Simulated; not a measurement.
CdPbS2:

```
Pb Cd S
1.0
     2.03929    1.17738    6.62259
    -2.03929    1.17738    6.62259
     0.00000   -2.35477    6.62259
Pb Cd S
1 1 2
Direct
  0.50000 0.50000 0.50000
  0.00000 0.00000 0.00000
  0.25872 0.25872 0.25872
  0.74128 0.74128 0.74128
```

The cell comes from a database or a generator and needn't be the stable form of this composition.

```yaml
Program: an electronic-structure code
Task: single point
Functional: PBEsol
Potentials_or_basis: all-electron LAPW, scalar-relativistic
Cutoff: 200 eV (chosen from the basis error)
Basis_error_allowed: 0.001 eV/atom
k_mesh: 8 × 8 × 8
Occupations: fermi-dirac, width 0.05 eV
Spin: no spin polarisation
```

On this cell: pressure -3.6 GPa; largest force 0.038 eV/Å; band gap on the k mesh 0.88 eV, indirect (least direct gap 1.01 eV).

The same run follows on a disturbed copy (atoms moved at random, drawn with an rms of 0.05 Å):

```
CELL_PARAMETERS angstrom
2.03929 1.17738 6.62259
-2.03929 1.17738 6.62259
0.00000 -2.35477 6.62259
ATOMIC_POSITIONS crystal
Pb 0.49399 0.49645 0.50470
Cd 0.00139 0.99554 0.00798
S 0.26046 0.25958 0.25452
S 0.74260 0.75781 0.72595
```

Task: What does the disturbed cell give?

Result: The energy moves by +3.9 meV/atom; pressure -3.4 GPa; largest force 0.287 eV/Å; band gap on the k mesh 0.89 eV, indirect (least direct gap 1.03 eV).

Forces in eV/Å, atoms in the order of the input:
```
Pb  -0.003  0.033  0.286
Cd  -0.023  0.056 -0.232
S   -0.036  0.036  0.095
S    0.062 -0.125 -0.148
```

Stress tensor (GPa, compression positive):
```
-3.33 -0.16 -0.18
-0.16 -3.64  0.17
-0.18  0.17 -3.32
```

Caveats: spin-orbit coupling is left out, which as a rule narrows the gap of such compounds by several tenths of an eV.

A k mesh can miss the band edges.

Cost: of two timed runs behind this (PBEsol single point; inputs of 4 atoms), the shorter took 28 s of wall time and the longer 3.4 min, on 2 threads of Arm Neoverse V2. Launch command: `dft run input.yaml --threads 2 --pin off --max-ram 8192MiB --backend cpu --events-out ev --progress --plain --runs-dir out`. The hosts were shared, so the times are rough. The program was a development build.
